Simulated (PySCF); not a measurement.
# C7H4FN: NMR shifts in gas and solvents, part 1 of 2

Aim: compute the NMR shifts of C7H4FN (`N#Cc1cccc(F)c1`), and see what a dielectric continuum does where one was used.

Computed with PySCF 2.14.0, with density-fitted response routines of our own, on a single molecule, in the gas phase or a continuum. Atoms are numbered from 0 throughout.

**What was measured.**

G. Saielli, R. Bini, A. Bagno, Computational 19F NMR. 2. Organic compounds, RSC Adv. 2014, ESI (exp. from Berger-Braun-Kalinowski 1994 and Everett 1995) reports: ¹⁹F shift of F7 against CFCl3 (phase not stated) -110.2 ppm.

How close the calculation comes is told below.

### Step 1. The starting structure

13 atoms, charge 0, multiplicity 1; geometry from: GFN2-xTB. The atoms were then displaced at random by about 0.01 Å, so the start is not that level's minimum.

Bonds of the start (Å): N0–C1 1.17, C1–C2 1.43, C2–C3 1.38, C3–C4 1.42, C4–C5 1.38, C5–C6 1.40, C6–F7 1.34, C6–C8 1.37, C8–C2 1.38, C3–H9 1.05, C4–H10 1.08, C5–H11 1.07, C8–H12 1.06.

### Step 2. Relaxing the molecule at PBE0-D3(BJ)/def2-TZVP

The job: settings as JSON, then the geometry in Å.

```
{"job": {"xc": "PBE0", "basis": "def2-TZVP", "d3": "d3bj", "grid": 2, "shake": 0.01, "kind": "geom"}, "charge": 0, "multiplicity": 1}
N      3.615200    -0.503410     0.092640
C      2.453930    -0.330570     0.058700
C      1.037110    -0.135100     0.017360
C      0.569060     1.162660    -0.027790
C     -0.836550     1.340780    -0.070090
C     -1.695810     0.264970    -0.046460
C     -1.144370    -1.017410     0.006070
F     -1.970900    -2.066970     0.014010
C      0.206600    -1.233160     0.060900
H      1.204570     2.002910    -0.027240
H     -1.247510     2.343980    -0.091490
H     -2.756800     0.387470    -0.065580
H      0.571300    -2.233030     0.068650
```

Command:

```sh
OMP_NUM_THREADS=1 python probes_run.py task.json out
```

The driver reads the jobs from task.json and runs them one after another.

What it wrote:

```text
step   0  E = -423.41582664  max force = 0.051409
step   1  E = -423.41772958  max force = 0.012692
step   2  E = -423.41853241  max force = 0.014720
step   3  E = -423.41978490  max force = 0.007330
step   4  E = -423.41980537  max force = 0.006283
step   5  E = -423.42003816  max force = 0.002648
step   6  E = -423.42012318  max force = 0.000661
step   7  E = -423.42012909  max force = 0.000497
step   8  E = -423.42012926  max force = 0.000305
optimisation converged
```

Run time: 6.7 min. Hardware: 1 thread of Arm Neoverse V1, shared host; peak memory 1.7 GiB.

The steps of the relaxation:

```
step  energy from step 0 (eV)  largest force component (eV/Å)
   0                   0.0000                          2.6436
   1                  -0.0518                          0.6526
   2                  -0.0736                          0.7569
   3                  -0.1077                          0.3769
   4                  -0.1083                          0.3231
   5                  -0.1146                          0.1362
   6                  -0.1169                          0.0340
   7                  -0.1171                          0.0256
   8                  -0.1171                          0.0157
```

Distances of close pairs at the start and the end, largest changes first:

```
  bond  before (Å)  after (Å)  change (Å)
 C3–C4       1.417      1.384      -0.033
 C3–H9       1.054      1.082      +0.028
 N0–C1       1.175      1.151      -0.023
C8–H12       1.064      1.082      +0.018
 C2–C8       1.377      1.394      +0.016
C5–H11       1.068      1.083      +0.015
 C5–C6       1.397      1.383      -0.014
 C2–C3       1.380      1.394      +0.014
```

The next job starts from the end point, and lists it.

```
                         at the end point                value
  point group (found at 0.08 Å tolerance)                   Cs
rotational constants (GHz, main isotopes)  3.420, 1.199, 0.888
                        dipole moment (D)                 4.07
```

### Step 3. Nuclear shieldings: PBE0/pcSseg-2

The job: settings as JSON, then the geometry in Å.

```
{"job": {"kind": "nmr", "xc": "PBE0", "basis": "pcSseg-2"}, "charge": 0, "multiplicity": 1}
N      3.617056    -0.414514     0.087117
C      2.474329    -0.276270     0.058906
C      1.057376    -0.107604     0.024340
C      0.509949     1.173877    -0.023230
C     -0.865317     1.327132    -0.056118
C     -1.699437     0.219542    -0.042552
C     -1.130593    -1.039677     0.004130
F     -1.929551    -2.107785     0.016464
C      0.234107    -1.232292     0.038771
H      1.165071     2.034950    -0.033468
H     -1.295769     2.320255    -0.092226
H     -2.777439     0.317529    -0.067381
H      0.645707    -2.232169     0.074849
```

With the program's defaults for keys left out, this is: GIAO PBE0/pcSseg-2 NMR shielding, non-relativistic, gas phase.

What it wrote:

```text
coarse grid: 12232 points
cycle   1  E = -423.3282884456  dE =  1.669e+00  |g| = 6.024e-01  |ddm| = 3.351e+00
cycle   2  E = -423.1710282548  dE =  1.573e-01  |g| = 1.068e+00  |ddm| = 1.845e+00
cycle   3  E = -423.3912606808  dE = -2.202e-01  |g| = 2.199e-01  |ddm| = 1.194e+00
cycle   4  E = -423.4008840459  dE = -9.623e-03  |g| = 7.116e-02  |ddm| = 1.925e-01
cycle   5  E = -423.4018164811  dE = -9.324e-04  |g| = 2.335e-02  |ddm| = 7.944e-02
cycle   6  E = -423.4019440312  dE = -1.276e-04  |g| = 6.062e-03  |ddm| = 2.407e-02
cycle   7  E = -423.4019528084  dE = -8.777e-06  |g| = 1.739e-03  |ddm| = 8.228e-03
final grid: 122544 points
cycle   8  E = -423.4056319570  dE = -1.033e-04  |g| = 6.061e-03  |ddm| = 6.841e-02
cycle   9  E = -423.4056271508  dE =  4.806e-06  |g| = 7.760e-03  |ddm| = 1.497e-02
cycle  10  E = -423.4056407626  dE = -1.361e-05  |g| = 1.425e-03  |ddm| = 6.711e-03
cycle  11  E = -423.4056411496  dE = -3.870e-07  |g| = 4.392e-04  |ddm| = 1.752e-03
cycle  12  E = -423.4056411858  dE = -3.621e-08  |g| = 2.457e-04  |ddm| = 4.656e-04
cycle  13  E = -423.4056411974  dE = -1.160e-08  |g| = 7.988e-05  |ddm| = 2.698e-04
cycle  14  E = -423.4056411986  dE = -1.183e-09  |g| = 2.691e-05  |ddm| = 6.563e-05
cycle  15  E = -423.4056411987  dE = -1.552e-10  |g| = 5.150e-06  |ddm| = 2.462e-05
converged SCF energy = -423.4056411987

GIAO shielding tensors (ppm)
atom      isotropic    diamagn.    paramagn.     s11        s22        s33       span
  0 N      -51.936     337.997    -389.933   -203.677   -189.101    236.970    440.647
  1 C       59.249     260.519    -201.270    -64.841    -50.173    292.761    357.602
  2 C       61.263     247.792    -186.529    -43.561     61.957    165.393    208.953
  3 C       48.060     256.509    -208.449    -60.837     30.887    174.130    234.967
  4 C       45.565     253.537    -207.972    -64.542     25.442    175.796    240.339
  5 C       57.469     255.438    -197.969    -32.737     36.896    168.249    200.986
  6 C       10.320     251.667    -241.347    -79.554     25.029     85.485    165.039
  7 F      287.100     467.584    -180.484    205.645    290.081    365.574    159.929
  8 C       56.516     257.432    -200.916    -30.655     35.837    164.367    195.022
  9 H       23.807      31.353      -7.546     20.533     22.924     27.963      7.431
 10 H       23.792      30.507      -6.715     20.480     23.913     26.983      6.502
 11 H       23.998      30.281      -6.283     20.988     23.732     27.273      6.285
 12 H       23.892      31.139      -7.247     20.600     22.908     28.167      7.567
```

Wall time 75 s (1 thread of Arm Neoverse V1, shared host); peak memory 1.6 GiB.

Shifts follow as δ = σ(reference) − σ, with reference shieldings (ppm) from runs at the same level and on the same kind of geometry: ¹H TMS 31.52, ¹³C TMS 186.0, ¹⁹F CFCl3 174.3, ¹⁵N NH3 263.8. The references are single molecules in the gas phase, so shifts against H2O, NH3, PH3, H3PO4 or CFCl3 are not on the usual liquid scales and can be off by tens of ppm.

```
atoms                       environment  σ (ppm)  δ (ppm)  measured
   C6  aromatic carbon bearing fluorine     10.3    175.7         –
   C4                       aromatic CH     45.6    140.5         –
   C3                       aromatic CH     48.1    138.0         –
   C8                       aromatic CH     56.5    129.5         –
   C5                       aromatic CH     57.5    128.6         –
   C1                    nitrile carbon     59.2    126.8         –
   C2       substituted aromatic carbon     61.3    124.8         –
  H10        hydrogen on an aromatic CH    23.79     7.73         –
   H9        hydrogen on an aromatic CH    23.81     7.72         –
  H12        hydrogen on an aromatic CH    23.89     7.63         –
  H11        hydrogen on an aromatic CH    24.00     7.52         –
   N0                  nitrile nitrogen    -51.9    315.7         –
   F7                     aryl fluorine    287.1   -112.8    -110.2
```

Measured values: G. Saielli, R. Bini, A. Bagno, Computational 19F NMR. 2. Organic compounds, RSC Adv. 2014, ESI (exp. from Berger-Braun-Kalinowski 1994 and Everett 1995), against CFCl3.

The run also stored atomic charges by several schemes (e):

```
atoms  Mulliken    IAO  Hirshfeld  ESP fit
   N0     -0.13  -0.24      -0.22    -0.44
   C1     -0.04   0.14       0.08     0.32
   C2      0.28  -0.03       0.01     0.17
   C3     -0.14  -0.14      -0.04    -0.29
   C4      0.02  -0.14      -0.03    -0.03
   C5     -0.09  -0.18      -0.05    -0.33
   C6      0.40   0.31       0.10     0.48
   F7     -0.26  -0.27      -0.08    -0.22
   C8     -0.22  -0.17      -0.05    -0.40
```

Mayer bond orders: N0–C1 2.95, C1–C2 0.94, C2–C3 1.38, C3–C4 1.45, C4–C5 1.36, C5–C6 1.46, C6–F7 0.83, C6–C8 1.48, C8–C2 1.31.

Ring of atoms C2, C3, C4, C5, C6, C8: NICS(0) -10.4, NICS(1) -10.1, NICS(1)zz -27.5 ppm (means of both faces).

### Step 4. Nuclear shieldings: KT3/pcSseg-2

Settings changed since step 3:

```diff
@@ -1,2 +1,2 @@
-{"job": {"kind": "nmr", "xc": "PBE0", "basis": "pcSseg-2"}, "charge": 0, "multiplicity": 1}
+{"job": {"kind": "nmr", "xc": "KT3", "basis": "pcSseg-2", "pop": false}, "charge": 0, "multiplicity": 1}
 N      3.617056    -0.414514     0.087117
```

Method: GIAO KT3/pcSseg-2 NMR shielding, non-relativistic, gas phase.

What it wrote:

```text
coarse grid: 12232 points
cycle   1  E = -430.2097198428  dE =  1.419e+00  |g| = 7.635e-01  |ddm| = 4.214e+00
cycle   2  E = -429.8316908128  dE =  3.780e-01  |g| = 1.540e+00  |ddm| = 3.007e+00
cycle   3  E = -430.2692633963  dE = -4.376e-01  |g| = 4.768e-01  |ddm| = 2.235e+00
cycle   4  E = -430.3219118764  dE = -5.265e-02  |g| = 1.065e-01  |ddm| = 3.892e-01
cycle   5  E = -430.3237096401  dE = -1.798e-03  |g| = 5.059e-02  |ddm| = 1.377e-01
cycle   6  E = -430.3242614879  dE = -5.518e-04  |g| = 1.645e-02  |ddm| = 4.896e-02
cycle   7  E = -430.3243314833  dE = -7.000e-05  |g| = 5.760e-03  |ddm| = 2.233e-02
cycle   8  E = -430.3243401981  dE = -8.715e-06  |g| = 1.844e-03  |ddm| = 6.484e-03
final grid: 122544 points
cycle   9  E = -430.3355886605  dE = -5.123e-04  |g| = 1.770e-02  |ddm| = 5.146e-01
cycle  10  E = -430.3354702551  dE =  1.184e-04  |g| = 3.226e-02  |ddm| = 4.430e-02
cycle  11  E = -430.3356310470  dE = -1.608e-04  |g| = 2.993e-03  |ddm| = 2.964e-02
cycle  12  E = -430.3356321724  dE = -1.125e-06  |g| = 2.062e-03  |ddm| = 3.185e-03
cycle  13  E = -430.3356329294  dE = -7.570e-07  |g| = 9.755e-04  |ddm| = 2.203e-03
cycle  14  E = -430.3356331475  dE = -2.182e-07  |g| = 2.191e-04  |ddm| = 8.817e-04
cycle  15  E = -430.3356331590  dE = -1.143e-08  |g| = 8.343e-05  |ddm| = 2.524e-04
cycle  16  E = -430.3356331609  dE = -1.920e-09  |g| = 1.901e-05  |ddm| = 7.541e-05
cycle  17  E = -430.3356331610  dE = -8.413e-11  |g| = 5.484e-06  |ddm| = 1.894e-05
converged SCF energy = -430.3356331610

GIAO shielding tensors (ppm)
atom      isotropic    diamagn.    paramagn.     s11        s22        s33       span
  0 N      -28.495     336.614    -365.109   -167.541   -155.531    237.586    405.126
  1 C       66.844     258.399    -191.556    -49.200    -35.341    285.073    334.273
  2 C       69.535     257.739    -188.204    -22.385     71.350    159.640    182.024
  3 C       57.118     260.112    -202.994    -41.583     43.912    169.026    210.609
  4 C       54.737     257.218    -202.481    -45.197     39.892    169.515    214.711
  5 C       66.197     258.844    -192.647    -15.117     50.168    163.540    178.657
  6 C       17.930     254.576    -236.646    -57.439     28.461     82.767    140.206
  7 F      272.084     467.624    -195.540    191.622    279.939    344.691    153.070
  8 C       65.213     260.582    -195.369    -12.926     48.550    160.016    172.942
  9 H       24.226      30.884      -6.657     21.132     23.622     27.925      6.793
 10 H       24.206      29.282      -5.075     21.010     24.607     27.002      5.992
 11 H       24.412      29.374      -4.963     21.589     24.373     27.273      5.685
 12 H       24.298      30.842      -6.544     21.208     23.560     28.126      6.918
```

It took 1.7 min on 1 thread of Arm Neoverse V1, shared host; peak memory 1.3 GiB.

This run: δ C6 165.3, C4 128.5, C3 126.1, C8 118.0, H10 7.42, H9 7.40 ppm.

### Step 5. NMR shieldings: wB97X-D/pcSseg-2

Settings changed since step 4:

```diff
@@ -1,2 +1,2 @@
-{"job": {"kind": "nmr", "xc": "KT3", "basis": "pcSseg-2", "pop": false}, "charge": 0, "multiplicity": 1}
+{"job": {"kind": "nmr", "xc": "wB97X-D", "basis": "pcSseg-2", "pop": false}, "charge": 0, "multiplicity": 1}
 N      3.617056    -0.414514     0.087117
```

Method: GIAO wB97X-D/pcSseg-2 NMR shielding, non-relativistic, gas phase.

What it wrote:

```text
coarse grid: 12232 points
cycle   1  E = -423.6225695566  dE =  1.990e+00  |g| = 6.936e-01  |ddm| = 3.228e+00
cycle   2  E = -423.5406559365  dE =  8.191e-02  |g| = 9.909e-01  |ddm| = 1.564e+00
cycle   3  E = -423.7251089286  dE = -1.845e-01  |g| = 1.096e-01  |ddm| = 9.356e-01
cycle   4  E = -423.7268502458  dE = -1.741e-03  |g| = 6.742e-02  |ddm| = 1.117e-01
cycle   5  E = -423.7277337633  dE = -8.835e-04  |g| = 1.288e-02  |ddm| = 6.242e-02
cycle   6  E = -423.7277651664  dE = -3.140e-05  |g| = 3.626e-03  |ddm| = 1.311e-02
cycle   7  E = -423.7277681689  dE = -3.002e-06  |g| = 7.758e-04  |ddm| = 4.477e-03
final grid: 122544 points
cycle   8  E = -423.7353315015  dE = -2.550e-04  |g| = 9.891e-03  |ddm| = 9.457e-02
cycle   9  E = -423.7353274701  dE =  4.031e-06  |g| = 1.159e-02  |ddm| = 1.590e-02
cycle  10  E = -423.7353473790  dE = -1.991e-05  |g| = 1.129e-03  |ddm| = 8.308e-03
cycle  11  E = -423.7353474324  dE = -5.332e-08  |g| = 1.062e-03  |ddm| = 1.628e-03
cycle  12  E = -423.7353476698  dE = -2.375e-07  |g| = 1.416e-04  |ddm| = 9.376e-04
cycle  13  E = -423.7353476741  dE = -4.243e-09  |g| = 4.016e-05  |ddm| = 2.310e-04
cycle  14  E = -423.7353476746  dE = -5.003e-10  |g| = 1.601e-05  |ddm| = 7.311e-05
converged SCF energy = -423.7353476746

GIAO shielding tensors (ppm)
atom      isotropic    diamagn.    paramagn.     s11        s22        s33       span
  0 N      -50.710     336.335    -387.045   -206.255   -188.305    242.431    448.686
  1 C       59.309     259.616    -200.308    -66.295    -51.412    295.632    361.927
  2 C       59.018     248.511    -189.493    -49.998     61.425    165.628    215.627
  3 C       46.582     254.537    -207.955    -64.462     30.224    173.984    238.446
  4 C       44.177     252.056    -207.879    -68.429     24.609    176.351    244.780
  5 C       55.977     253.457    -197.479    -36.340     35.925    168.347    204.687
  6 C        8.998     251.540    -242.541    -83.764     25.302     85.457    169.221
  7 F      294.477     468.612    -174.135    215.857    298.123    369.451    153.594
  8 C       54.876     255.106    -200.230    -34.255     34.835    164.049    198.304
  9 H       23.895      31.440      -7.545     20.620     22.980     28.085      7.465
 10 H       23.881      30.795      -6.915     20.610     23.962     27.070      6.460
 11 H       24.077      30.263      -6.186     21.054     23.807     27.371      6.317
 12 H       23.969      31.095      -7.126     20.658     22.961     28.288      7.630
```

Wall time 93 s (1 thread of Arm Neoverse V1, shared host); peak memory 2 GiB.

In short: δ C6 177.3, C4 142.1, C3 139.7, C8 131.4, H10 7.75, H9 7.74 ppm.

(Continued in part 2 of 2.)
